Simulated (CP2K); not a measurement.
**InAg under changes of volume**

One of the cells (20.797 Å³/atom); the others are scaled copies at fixed shape and fractional positions:

```
In Ag
1.0
     3.46479    0.00000    0.00000
     0.00000    3.46479    0.00000
     0.00000    0.00000    3.46479
In Ag
1 1
Direct
  0.50000 0.50000 0.50000
  0.00000 0.00000 0.00000
```

The cell comes from a database or a generator and needn't be the stable form of this composition.

```yaml
Program: CP2K 2026.2
Functional: PBEsol
Potentials_or_basis: POTENTIAL_UZH In GTH-PBE-q13, Ag GTH-PBE-q11; TZVP-MOLOPT-PBE-GTH basis
Density_cutoff: 6123 eV
k_mesh: 8 × 8 × 8
Occupations: fermi-dirac, width 0.05 eV
Spin: no spin polarisation
```

| volume (Å³/atom) | energy over the lowest point (meV/atom) | pressure (GPa) |
| --- | --- | --- |
| 19.549 | 4.03 | 2.4 |
| 19.965 | 0.00 | 0.7 |
| 20.381 | 0.36 | -0.9 |
| 20.797 | 4.49 | -2.2 |
| 21.213 | 11.80 | -3.3 |
| 21.629 | ? | ? |
| 22.045 | 34.08 | -5.1 |

Task: What does the run at 21.629 Å³/atom give?

Result: Energy over the lowest point 21.80 meV/atom; pressure -4.3 GPa.

Worked out: A Birch-Murnaghan fit of order 3 (a polynomial in V^(-2/3)) to the other rows has its minimum at 20.13 Å³/atom with B0 = V·E''(V) = 77 GPa and B' = 6.7. It gives 21.81 meV/atom at 21.629 Å³/atom, against the run's 21.80, and -dE/dV = -4.3 GPa, against -4.3.

Energies are extrapolated to zero smearing.

Caveats: the potentials were made for another functional, which shifts forces and pressure; the basis of atomic orbitals isn't converged, which shifts pressures, moduli and gaps.

Cost: 7 timed runs behind this (PBEsol single point; inputs of 2 atoms) needed 1.7 to 3 min of wall time each (median 1.9 min), on one thread of Intel Xeon Platinum 8488C (Sapphire Rapids). Launch command: `OMP_NUM_THREADS=1 cp2k.psmp -i inag_eos.inp -o inag_eos.out`. The hosts were shared, so the times are rough.
